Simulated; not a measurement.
# Li2ZrN3: from a guess to a relaxed structure

Where does this trial cell of Li2ZrN3 go when cell and atoms are let free?

Computed with an electronic-structure code (DFT PBE, scalar-relativistic, plane waves, PAW, unless a step's input says otherwise).

## (1) The system as given

The structure is tetragonal, space group P-4m2 (No. 115). The conventional cell has a = 3.093 Å, b = 3.093 Å, c = 6.785 Å, α = 90.00°, β = 90.00°, γ = 90.00°. Li (site symmetry 2mm) has 7 N at 2.32 to 2.44 Å and 2 Zr at 2.36 Å in its first shell of neighbours. Around Zr (site symmetry -4m2) lie 4 N at 2.19 Å and 4 Li at 2.36 Å. Around N (site symmetry -4m2) lie 4 Zr at 2.19 Å and 4 Li at 2.36 Å. Around N (site symmetry 2mm) lie 5 Li at 2.32 to 2.44 Å.

As a file:

```
CELL_PARAMETERS angstrom
3.09300 0.00000 0.00000
0.00000 3.09300 0.00000
0.00000 0.00000 6.78502
ATOMIC_POSITIONS crystal
Li 0.00000 0.50000 0.73723
Li 0.50000 0.00000 0.26277
Zr 0.00000 0.00000 0.00000
N 0.50000 0.50000 0.00000
N 0.00000 0.50000 0.37740
N 0.50000 0.00000 0.62260
```

The cell is invented: species swapped into a database cell of Hf2CuSb3 (P-4m2, No. 115), with Li on the Hf sites, Zr on the Cu sites and N on the Sb sites. Its size is a rough estimate.

## (2) A first look at the guess

Contents of input.yaml:

```yaml
crystal:
  lattice:
    - [3.09299888, 0.0, 0.0]
    - [0.0, 3.09299888, 0.0]
    - [0.0, 0.0, 6.78502451]
  atoms:
    - { symbol: Li, position: [0.0, 0.5, 0.73723203] }
    - { symbol: Li, position: [0.5, 0.0, 0.26276797] }
    - { symbol: Zr, position: [0.0, 0.0, 0.0] }
    - { symbol: "N", position: [0.5, 0.5, 0.0] }
    - { symbol: "N", position: [0.0, 0.5, 0.37740001] }
    - { symbol: "N", position: [0.5, 0.0, 0.62259999] }
basis:
  ecutwfc: 420
kpoints:
  mp_grid: { grid: [6, 6, 4] }
hamiltonian:
  xc: pbe
scf:
  occupations: { method: gaussian, width: 0.1 }
  lower_state_search: "off"
output:
  forces: true
  stress: true
  eigenvalues: true
```

Run with:

```console
$ dft run input.yaml --threads 1 --pin off --max-ram 2560MiB --backend cpu --events-out ev --progress --plain --runs-dir out
```

What it wrote, shortened:

```text
[...]
SCF converged after 8 iterations
Free energy (F): -5740.079069 eV
[...]
E sigma→0 (E₀):  -5740.065365 eV
Entropy (-TS):   -0.027407 eV (-4.568 meV/atom)
Fermi energy:    8.070139 eV
[...]
--- Forces (eV/Å), atoms counted from 1 ---
  atom   1  Li    -0.00000000     0.00000000    -4.07789672
  atom   2  Li     0.00000000     0.00000000     4.07789672
  atom   3  Zr    -0.00000000     0.00000000     0.00000000
  atom   4  N     -0.00000000     0.00000000     0.00000000
  atom   5  N      0.00000000     0.00000000    -1.25132214
  atom   6  N     -0.00000000     0.00000000     1.25132214
[...]
--- Stress (GPa, compression-positive) ---
        1.029086       0.000000      -0.000000
        0.000000       1.029086       0.000000
        0.000000       0.000000       0.301155
  P = ⅓ Tr σ = 0.7864 GPa (7.864 kbar)
--- Band table (eV; the first three rows and the last of 30) ---
  k-point 0: bands = ["-41.0155", "-37.2769", "-37.2582", "-19.2703", "-18.7504", "-18.7504", "-7.0122", "-5.1571", "-3.6459", "4.6092", "5.4886", "5.9775", "6.2026", "6.2026", "7.7056", "7.7056", "8.4566", "8.4566", "8.6353", "10.2736", "10.7446", "10.7446", "11.4994"]
[...]
```

Wall time 9.1 s (1 thread of Intel Xeon at 2.50GHz (Skylake/Cascade Lake), shared host); peak memory 0.39 GiB.

From the probe: pressure 0.8 GPa, largest force 4.08 eV/Å, gap on this mesh none (metal). A guess like this is first relaxed loosely on the coarse mesh.

## (3) A loose first relaxation

input.yaml: that of step 2 with these lines changed.

```diff
@@ -25 +25,6 @@
   eigenvalues: true
+relax:
+  adjacent_minimum: "off"
+  f_tol: 0.04
+  max_steps: 70
+  cell: { stress_tol: 0.4 }
```

Run with:

```console
$ dft run input.yaml --threads 1 --pin off --max-ram 2560MiB --backend cpu --events-out ev --progress --plain --runs-dir out
```

What it wrote:

```text
Warning: RAYON_NUM_THREADS=1 ignored (pool sized by the plan → 1); use --threads N
Engine: dft, x86_64-unknown-linux-gnu
Pseudopotentials: kind: paw
Pseudopotential: Li, paw, valence charge 3, recommended cutoff 420 eV (normal), Li.paw
Pseudopotential: Zr, paw, valence charge 12, recommended cutoff 420 eV (normal), Zr.paw
Pseudopotential: N, paw, valence charge 5, recommended cutoff 420 eV (normal), N.paw
Functional definition: PBE
  parameter kappa = 0.804
  parameter beta = 0.06672455060314922
  exchange = pbe_x(kappa = kappa, mu = beta*pi^2/3)
  correlation = pbe_c(beta = beta)
Crystal: 6 atoms, lattice volume = 64.910 Å³
Basis set: ecut = 420 eV, 1263 PW (Γ), exchange–correlation on 48×48×96 points (8 copies of the dense FFT grid, shifted against one another)
Bands: 23, of which v1, the nominal top of the filled ones, is band 17 counted from 1 (16 counted from 0)
Symmetry: 8 space group operations
Space group: P-4m2 (ITA 115), of the structure as read, at distance tolerance 4.0e-5 Å
k-points: 30 of 144 (time reversal used)
Non-local potential: Li, projectors of the file, l = 0: 3, l = 1: 2, l = 2: 1
Non-local potential: Zr, projectors of the file, l = 0: 3, l = 1: 2, l = 2: 2, l = 3: 2
Non-local potential: N, projectors of the file, l = 0: 2, l = 1: 2, l = 2: 1
PAW form: soft (Blöchl's): semilocal exchange-correlation on the pseudo side does not see the compensation charge
PAW one-centre angular grid: Li, 110 points (default); XC on 64 Gauss nodes
PAW one-centre angular grid: Zr, 590 points (default); XC on 64 Gauss nodes
PAW one-centre angular grid: N, 110 points (default); XC on 64 Gauss nodes
Initial density: superposition of atomic densities (neutral atoms: chi_scale 0, normalization atom), corrected by the library's trained network
Initial wavefunctions: pseudopotential atomic-orbital guess
Functional: x = pbe(κ = 0.804, μ = 0.2195149727645171), c = pbe(β = 0.06672455060314922)
SCF iter   1: F=—  HF=-5740.117207 eV  |F-HF|=—  |Δ(HF+E_count)|=         —  Δρ=1.45e-2  dr2=3.09e-1  ethr=1.77e-3  ⟨swp⟩=6.0  Hψ=3330  notcnv=0
preconditioner: auto → Kerker (q_TF=auto, 2.437 Å⁻¹)  [metal: Δε(μ)=0.040 eV  Ē_g=8.098 eV  σ=0.100 eV  W_gap=0.22  n_scr=16 (ndim 8)  ℏωp=21.1 eV  f_vac=0.000  D(μ)=4.85/eV (n_scr^D=54)]
SCF iter   2: F=—  HF=-5740.095554 eV  |F-HF|=—  |Δ(HF+E_count)|=   2.17e-2  Δρ=7.14e-3  dr2=1.21e-1  ethr=9.36e-4  ⟨swp⟩=1.0  Hψ=930  notcnv=0
SCF iter   3: F=—  HF=-5740.080349 eV  |F-HF|=—  |Δ(HF+E_count)|=   1.52e-2  Δρ=1.58e-3  dr2=6.97e-3  ethr=3.68e-4  ⟨swp⟩=1.4  Hψ=673  notcnv=0
SCF iter   4: F=—  HF=-5740.079015 eV  |F-HF|=—  |Δ(HF+E_count)|=   1.33e-3  Δρ=3.77e-4  dr2=9.28e-5  ethr=2.11e-5  ⟨swp⟩=2.1  Hψ=1041  notcnv=0  defer=1
SCF iter   5: F=—  HF=-5740.079069 eV  |F-HF|=—  |Δ(HF+E_count)|=   5.45e-5  Δρ=1.04e-4  dr2=9.98e-6  ethr=2.81e-7  ⟨swp⟩=2.2  Hψ=1330  notcnv=0  defer=7
SCF iter   6: F=—  HF=-5740.079069 eV  |F-HF|=—  |Δ(HF+E_count)|=   6.65e-7  Δρ=3.12e-5  dr2=1.15e-6  ethr=3.02e-8  ⟨swp⟩=2.2  Hψ=1137  notcnv=0  defer=7
SCF iter   7: F=—  HF=-5740.079069 eV  |F-HF|=—  |Δ(HF+E_count)|=   2.67e-8  Δρ=9.66e-6  dr2=1.06e-7  ethr=3.50e-9  ⟨swp⟩=2.4  Hψ=979  notcnv=0  defer=7
SCF iter   8: F=-5740.079069 eV  HF=-5740.079069 eV  |F-HF|=2.17e-9  |Δ(HF+E_count)|=   8.16e-9  Δρ=2.16e-6  dr2=5.15e-9  ethr=3.03e-10  ⟨swp⟩=8.2  Hψ=2398  notcnv=0
SCF 1 converged in 8 iterations: F = -5740.079069 eV  dr2 = 5.15e-9
relax step   1: F+E_penalty+E_count = -5740.07906869 eV  Δ(F+E_penalty+E_count) = +0.000e0 eV  max|allowed force component| = 4.078e0 eV/Å  Δτ_max = 0.0000 Å  P = +0.786 GPa  Ω = 64.910 Å³  (8 SCF iters, dr2 threshold 1.00e-7 eV, accepted)
Crystal: 6 atoms, lattice volume = 64.173 Å³
Basis set: ecut = 420 eV, 1255 PW (Γ), exchange–correlation on 48×48×96 points (8 copies of the dense FFT grid, shifted against one another)
Initial density: handed on by an earlier stage of this run
Initial wavefunctions: those handed on with the density
SCF iter   1: F=—  HF=-5742.358511 eV  |F-HF|=—  |Δ(HF+E_count)|=         —  Δρ=5.40e-2  dr2=6.42e0  ethr=3.10e-3  ⟨swp⟩=7.0  Hψ=2754  notcnv=0
preconditioner: auto → Kerker (q_TF=auto, 2.442 Å⁻¹)  [metal: Δε(μ)=0.063 eV  Ē_g=8.658 eV  σ=0.100 eV  W_gap=0.32  n_scr=16 (ndim 8)  ℏωp=21.2 eV  f_vac=0.000  D(μ)=4.33/eV (n_scr^D=54)]
SCF iter   2: F=—  HF=-5741.931535 eV  |F-HF|=—  |Δ(HF+E_count)|=   4.27e-1  Δρ=2.60e-2  dr2=2.30e0  ethr=3.10e-3  ⟨swp⟩=2.0  Hψ=1029  notcnv=0  defer=7
SCF iter   3: F=—  HF=-5741.722655 eV  |F-HF|=—  |Δ(HF+E_count)|=   2.09e-1  Δρ=9.55e-3  dr2=4.00e-2  ethr=3.10e-3  ⟨swp⟩=2.0  Hψ=789  notcnv=0  defer=7
SCF iter   4: F=—  HF=-5741.715909 eV  |F-HF|=—  |Δ(HF+E_count)|=   6.75e-3  Δρ=2.68e-3  dr2=1.97e-2  ethr=1.21e-4  ⟨swp⟩=2.1  Hψ=1140  notcnv=0  defer=21
SCF iter   5: F=—  HF=-5741.713899 eV  |F-HF|=—  |Δ(HF+E_count)|=   2.01e-3  Δρ=9.84e-4  dr2=3.70e-3  ethr=5.97e-5  ⟨swp⟩=1.0  Hψ=660  notcnv=0  defer=21
SCF iter   6: F=—  HF=-5741.713472 eV  |F-HF|=—  |Δ(HF+E_count)|=   4.27e-4  Δρ=2.19e-4  dr2=9.36e-5  ethr=1.12e-5  ⟨swp⟩=1.0  Hψ=660  notcnv=0  defer=21
SCF iter   7: F=—  HF=-5741.713453 eV  |F-HF|=—  |Δ(HF+E_count)|=   1.99e-5  Δρ=5.64e-5  dr2=2.97e-6  ethr=2.84e-7  ⟨swp⟩=2.3  Hψ=920  notcnv=0  defer=21
SCF iter   8: F=-5741.713453 eV  HF=-5741.713453 eV  |F-HF|=2.22e-7  |Δ(HF+E_count)|=   1.90e-7  Δρ=1.59e-5  dr2=3.48e-7  ethr=1.82e-9  ⟨swp⟩=8.5  Hψ=2938  notcnv=0
SCF 2 converged in 8 iterations: F = -5741.713453 eV  dr2 = 3.48e-7
relax step   2: F+E_penalty+E_count = -5741.71345258 eV  Δ(F+E_penalty+E_count) = -1.634e0 eV  max|allowed force component| = 3.160e0 eV/Å  Δτ_max = 0.1949 Å  P = -1.193 GPa  Ω = 64.173 Å³  energy of the carried Pulay correction = +1.987e-3 eV  (8 SCF iters, dr2 threshold 6.00e-7 eV, accepted)
Crystal: 6 atoms, lattice volume = 63.145 Å³
Basis set: ecut = 420 eV, 1207 PW (Γ), exchange–correlation on 48×48×96 points (8 copies of the dense FFT grid, shifted against one another)
SCF iter   1: F=—  HF=-5744.131207 eV  |F-HF|=—  |Δ(HF+E_count)|=         —  Δρ=5.99e-2  dr2=6.77e0  ethr=3.10e-3  ⟨swp⟩=6.2  Hψ=2749  notcnv=0
preconditioner: auto → Kerker (q_TF=auto, 2.449 Å⁻¹)  [metal: Δε(μ)=0.061 eV  Ē_g=8.999 eV  σ=0.100 eV  W_gap=0.31  n_scr=16 (ndim 8)  ℏωp=21.4 eV  f_vac=0.000  D(μ)=2.70/eV (n_scr^D=16)]
SCF iter   2: F=—  HF=-5743.689545 eV  |F-HF|=—  |Δ(HF+E_count)|=   4.42e-1  Δρ=3.12e-2  dr2=2.57e0  ethr=3.10e-3  ⟨swp⟩=2.0  Hψ=1031  notcnv=0  defer=6
SCF iter   3: F=—  HF=-5743.424906 eV  |F-HF|=—  |Δ(HF+E_count)|=   2.65e-1  Δρ=6.73e-3  dr2=3.52e-2  ethr=3.10e-3  ⟨swp⟩=2.0  Hψ=804  notcnv=0  defer=6
SCF iter   4: F=—  HF=-5743.418175 eV  |F-HF|=—  |Δ(HF+E_count)|=   6.73e-3  Δρ=1.87e-3  dr2=1.04e-2  ethr=1.07e-4  ⟨swp⟩=1.7  Hψ=1100  notcnv=0  defer=27
SCF iter   5: F=—  HF=-5743.416816 eV  |F-HF|=—  |Δ(HF+E_count)|=   1.36e-3  Δρ=6.51e-4  dr2=6.25e-4  ethr=3.15e-5  ⟨swp⟩=1.1  Hψ=663  notcnv=0  defer=27
SCF iter   6: F=—  HF=-5743.416791 eV  |F-HF|=—  |Δ(HF+E_count)|=   2.50e-5  Δρ=1.94e-4  dr2=3.47e-5  ethr=1.89e-6  ⟨swp⟩=2.0  Hψ=825  notcnv=0  defer=27
SCF iter   7: F=—  HF=-5743.416701 eV  |F-HF|=—  |Δ(HF+E_count)|=   9.06e-5  Δρ=5.50e-5  dr2=3.72e-6  ethr=1.05e-7  ⟨swp⟩=2.3  Hψ=981  notcnv=0  defer=27
SCF iter   8: F=-5743.416700 eV  HF=-5743.416701 eV  |F-HF|=6.60e-8  |Δ(HF+E_count)|=   2.75e-7  Δρ=1.33e-5  dr2=1.56e-7  ethr=1.82e-9  ⟨swp⟩=8.9  Hψ=3090  notcnv=0
SCF 3 converged in 8 iterations: F = -5743.416700 eV  dr2 = 1.56e-7
relax step   3: F+E_penalty+E_count = -5743.41670048 eV  Δ(F+E_penalty+E_count) = -1.703e0 eV  max|allowed force component| = 2.380e0 eV/Å  Δτ_max = 0.1948 Å  P = -1.947 GPa  Ω = 63.145 Å³  energy of the carried Pulay correction = +4.797e-3 eV  (8 SCF iters, dr2 threshold 6.00e-7 eV, accepted)
[... 14 lines left out ...]
relax step   4: F+E_penalty+E_count = -5744.92890722 eV  Δ(F+E_penalty+E_count) = -1.512e0 eV  max|allowed force component| = 1.976e0 eV/Å  Δτ_max = 0.1958 Å  P = -1.775 GPa  Ω = 62.021 Å³  energy of the carried Pulay correction = +7.924e-3 eV  (9 SCF iters, dr2 threshold 6.00e-7 eV, accepted)
[... 11 lines left out ...]
relax step   5: F+E_penalty+E_count = -5745.86090633 eV  Δ(F+E_penalty+E_count) = -9.320e-1 eV  max|allowed force component| = 7.993e-1 eV/Å  Δτ_max = 0.1888 Å  P = -0.901 GPa  Ω = 62.015 Å³  energy of the carried Pulay correction = +7.942e-3 eV  (7 SCF iters, dr2 threshold 6.00e-7 eV, accepted)
[... 11 lines left out ...]
relax step   6: F+E_penalty+E_count = -5746.00150519 eV  Δ(F+E_penalty+E_count) = -1.406e-1 eV  max|allowed force component| = 6.809e-1 eV/Å  Δτ_max = 0.1319 Å  P = +1.606 GPa  Ω = 61.675 Å³  energy of the carried Pulay correction = +8.898e-3 eV  (6 SCF iters, dr2 threshold 6.00e-7 eV, accepted)
[... 10 lines left out ...]
relax step   7: F+E_penalty+E_count = -5746.02988458 eV  Δ(F+E_penalty+E_count) = -2.838e-2 eV  max|allowed force component| = 1.098e-1 eV/Å  Δτ_max = 0.0472 Å  P = -1.463 GPa  Ω = 62.293 Å³  energy of the carried Pulay correction = +7.161e-3 eV  (6 SCF iters, dr2 threshold 6.00e-7 eV, accepted)
[... 11 lines left out ...]
relax step   8: F+E_penalty+E_count = -5746.03729232 eV  Δ(F+E_penalty+E_count) = -7.408e-3 eV  max|allowed force component| = 6.617e-2 eV/Å  Δτ_max = 0.0095 Å  P = -0.107 GPa  Ω = 61.612 Å³  energy of the carried Pulay correction = +9.076e-3 eV  (6 SCF iters, dr2 threshold 6.00e-7 eV, accepted)
[... 10 lines left out ...]
relax step   9: F+E_penalty+E_count = -5746.03850016 eV  Δ(F+E_penalty+E_count) = -1.208e-3 eV  max|allowed force component| = 1.365e-2 eV/Å  Δτ_max = 0.0107 Å  P = +0.029 GPa  Ω = 61.517 Å³  energy of the carried Pulay correction = +9.342e-3 eV  (6 SCF iters, dr2 threshold 2.74e-7 eV, accepted)
Basis set: ecut = 420 eV, 1229 PW (Γ), exchange–correlation on 48×48×90 points (8 copies of the dense FFT grid, shifted against one another)
Initial wavefunctions: pseudopotential atomic-orbital guess (no wavefunctions were taken with the density)
iter 1 solved again at ethr=5.27e-8 eV; its pass at ethr=3.10e-3 eV (dr2=1.74e-5 eV) is discarded
SCF iter   1: F=—  HF=-5746.035563 eV  |F-HF|=—  |Δ(HF+E_count)|=         —  Δρ=2.75e-4  dr2=4.34e-6  ethr=5.27e-8  ⟨swp⟩=3.0  Hψ=4662  notcnv=0
preconditioner: auto → Kerker (q_TF=auto, 2.459 Å⁻¹)  [metal: Δε(μ)=0.094 eV  Ē_g=9.725 eV  σ=0.100 eV  W_gap=0.45  n_scr=16 (ndim 8)  ℏωp=21.7 eV  f_vac=0.000  D(μ)=2.58/eV (n_scr^D=16)]
SCF iter   2: F=—  HF=-5746.035636 eV  |F-HF|=—  |Δ(HF+E_count)|=   7.25e-5  Δρ=1.45e-4  dr2=1.16e-6  ethr=1.32e-8  ⟨swp⟩=2.0  Hψ=1146  notcnv=0
SCF iter   3: F=—  HF=-5746.035648 eV  |F-HF|=—  |Δ(HF+E_count)|=   1.20e-5  Δρ=9.69e-6  dr2=2.43e-8  ethr=3.53e-9  ⟨swp⟩=2.0  Hψ=1005  notcnv=0
iter 4 did not close the SCF: its close was put off for the readings that it lacked (scf_convergence_deferred on its scf_iter line)
SCF iter   4: F=-5746.035648 eV  HF=-5746.035648 eV  |F-HF|=1.11e-9  |Δ(HF+E_count)|=   3.78e-8  Δρ=1.23e-6  dr2=2.21e-9  ethr=7.38e-11  ⟨swp⟩=2.2  Hψ=982  notcnv=0
iter 5 did not close the SCF: its close was put off for the readings that it lacked (scf_convergence_deferred on its scf_iter line)
SCF iter   5: F=-5746.035648 eV  HF=-5746.035648 eV  |F-HF|=4.16e-10  |Δ(HF+E_count)|=  8.37e-11  Δρ=4.97e-7  dr2=6.61e-10  ethr=6.70e-12  ⟨swp⟩=1.0  Hψ=691  notcnv=0
SCF iter   6: F=-5746.035648 eV  HF=-5746.035648 eV  |F-HF|=3.73e-11  |Δ(HF+E_count)|=  4.73e-11  Δρ=1.68e-7  dr2=5.17e-11  ethr=2.00e-12  ⟨swp⟩=2.0  Hψ=2018  notcnv=0
SCF 10 converged in 6 iterations: F = -5746.035648 eV  dr2 = 5.17e-11
relax step  10: F+E_penalty+E_count = -5746.03564781 eV  Δ(F+E_penalty+E_count) = +2.852e-3 eV  max|allowed force component| = 1.410e-2 eV/Å  Δτ_max = 0.0000 Å  P = -0.099 GPa  Ω = 61.517 Å³  stress off target by 3.21e-1 GPa  SCF on the basis re-selected at this cell (its energy is not comparable with the rows above)  (6 SCF iters)
basis re-selected at this cell: Δ(F+E_penalty+E_count) = +2.852e-3 eV, ΔP = -0.128 GPa vs the last step (what re-selecting the basis moved, of the pressure what is left beyond the Pulay correction that the steps carried, after the strain that the cell walked since its last selection, with what the two solves' SCF thresholds leave and, on support functions, any second-order correction that the steps lacked; it is no measure of the basis error at this ecutwfc). The dense FFT grid was sized anew with the basis: this SCF ran on 24×24×45 points, the steps before it on 24×24×48, so part of this shift can come from that change (see relax.cell in the input reference). This SCF's stress stands 3.21e-1 GPa from its target on what of the cell is left free (relax.cell.stress_tol is 4.00e-1 GPa) and its largest allowed force component is 1.41e-2 eV/Å (relax.f_tol is 4.00e-2 eV/Å): within both
SCF converged after 6 iterations
Free energy (F): -5746.035648 eV
Harris-Foulkes:  -5746.035648 eV  (|F-HF|=3.73e-11)
Internal energy: -5746.022769 eV  (E = F + TS)
E sigma→0 (E₀):  -5746.029209 eV
Entropy (-TS):   -0.012878 eV (-2.146 meV/atom)
Fermi energy:    8.498525 eV
--- Per-component energies (eV) ---
  E_band       = -258.346688
  E_kinetic    = 761.136756
  E_local      = -1669.549259  (includes V_loc(G=0)·N_el)
  E_nonlocal   = 149.613647
  E_hartree    = 553.693755
  E_xc         = -363.713330
  E_vxc        = -448.069701  (∫ρ·V_xc dr)
  E_paw        = -3374.407546  (= ΣΔE_a)
  E_vpaw       = -158.866169  (= ΣTr[D̂ρ^β])
  E_aug_tail   = 0.000361  (compensation charges beyond the density's cutoff)
  E_ewald      = -1802.797154
  E_smearing   = -0.012878  (= −TS)
  E_closure    = -0.000000  (closes the sum)
  Σ components = -5746.035648   (vs F -5746.035648, Δ=0.00e0)
--- Forces (eV/Å), atoms counted from 1 ---
  atom   1  Li     0.00000000    -0.00000000    -0.01244540
  atom   2  Li     0.00000000    -0.00000000     0.01244540
  atom   3  Zr    -0.00000000     0.00000000    -0.00000000
  atom   4  N     -0.00000000     0.00000000    -0.00000000
  atom   5  N     -0.00000000     0.00000000     0.01410014
  atom   6  N     -0.00000000     0.00000000    -0.01410014
  max |Σ_I F_I| component: 3.30e-16 eV/Å
--- Stress (GPa, compression-positive) ---
        0.011645      -0.000000       0.000000
       -0.000000       0.011645      -0.000000
        0.000000      -0.000000      -0.320542
  P = ⅓ Tr σ = -0.0991 GPa (-0.991 kbar)
--- Band table (eV; the first three rows and the last of 30) ---
  k-point 0: bands = ["-39.2324", "-35.9259", "-35.8551", "-17.3427", "-17.1060", "-17.1060", "-6.6775", "-3.8936", "-3.3163", "5.7545", "6.4279", "6.6122", "6.6122", "6.8162", "7.5457", "7.5457", "9.0413", "9.0413", "11.8049", "12.0420", "12.9650", "14.4245", "14.4245"]
  k-point 1: bands = ["-39.2324", "-35.9262", "-35.8549", "-17.3426", "-17.1060", "-17.1060", "-6.6666", "-4.0268", "-3.1734", "5.1388", "6.6319", "6.6319", "6.8059", "7.3357", "7.4381", "7.4381", "9.1915", "9.1915", "11.2806", "12.0966", "12.9652", "14.3185", "14.3185"]
  k-point 2: bands = ["-39.2324", "-35.9264", "-35.8547", "-17.3424", "-17.1060", "-17.1060", "-6.6555", "-4.1268", "-3.0635", "4.8202", "6.6553", "6.6553", "6.8053", "7.3397", "7.3397", "8.0608", "9.3320", "9.3320", "10.6630", "12.1473", "12.9654", "14.2106", "14.2106"]
  k-point 29: bands = ["-39.0865", "-35.8800", "-35.8800", "-17.7761", "-17.7761", "-17.1070", "-5.7654", "-3.3281", "-3.3281", "4.2213", "5.7230", "5.8610", "5.8610", "6.0704", "7.3633", "7.3633", "7.4218", "9.2218", "12.6141", "12.6141", "14.9043", "15.0056", "15.8058"]
--- Relaxed structure (9 steps of the walk, 9 accepted, 1 SCFs on fresh bases) ---
  F+E_penalty+E_count = -5746.03564781 eV   max|allowed force component| = 1.410e-2 eV/Å   (the final SCF, on the basis selected at the relaxed cell)
  cell:  # Å, volume = 61.5174 Å³
    - [3.135538176695534, 4.446700244657815e-34, 4.002030220192033e-33]
    - [2.964466829771876e-34, 3.135538176695534, 0.0]
    - [8.779140952603139e-33, 0.0, 6.257112154068324]
  atoms:
    - { symbol: Li, position: [2.3531887758599613e-33, 0.5, 0.6082682215415416] }
    - { symbol: Li, position: [0.5, -1.0691058840368783e-50, 0.39173177845845863] }
    - { symbol: Zr, position: [3.240499207330861e-33, -6.573645962898017e-83, 3.835041730697021e-19] }
    - { symbol: N, position: [0.5, 0.5, 3.8350417306970204e-19] }
    - { symbol: N, position: [5.474342135683038e-34, 0.5, 0.2776547340299202] }
    - { symbol: N, position: [0.5, -1.0691058840368783e-50, 0.72234526597008] }
```

Run time: 96 s. Hardware: 1 thread of Intel Xeon at 2.50GHz (Skylake/Cascade Lake), shared host; peak memory 0.4 GiB.

The steps of the relaxation:

```
step  E - E(step 1) (eV/cell)  largest force component (eV/Å)  pressure (GPa)  volume (Å³)
   1                   0.0000                          4.0779            0.79        64.91
   2                  -1.6344                          3.1599           -1.19        64.17
   3                  -3.3376                          2.3798           -1.95        63.15
   4                  -4.8498                          1.9764           -1.77        62.02
   5                  -5.7818                          0.7993           -0.90        62.01
   6                  -5.9224                          0.6809            1.61        61.67
   7                  -5.9508                          0.1098           -1.46        62.29
   8                  -5.9582                          0.0662           -0.11        61.61
   9                  -5.9594                          0.0136            0.03        61.52
  10                  -5.9566                          0.0141           -0.10        61.52
```

Step 1 is the start. Step 10 repeats the geometry before it on a plane-wave basis chosen anew for that cell, so its energy need not be comparable with the rows above.

|  | before | after | change |
| --- | --- | --- | --- |
| a (Å) | 3.093 | 3.136 | +1.4 % |
| b (Å) | 3.093 | 3.136 | +1.4 % |
| c (Å) | 6.785 | 6.257 | -7.8 % |
| volume (Å³/atom) | 10.82 | 10.25 | -5.2 % |
| shortest distance (Å) | 2.187 | 2.069 | -5.4 % |
| space group (0.01 Å) | P-4m2 | P-4m2 | same |

Forces and stress were held to the start's 8 operations: a distortion of lower symmetry was not tested.

(Continued in part 2 of 2.)
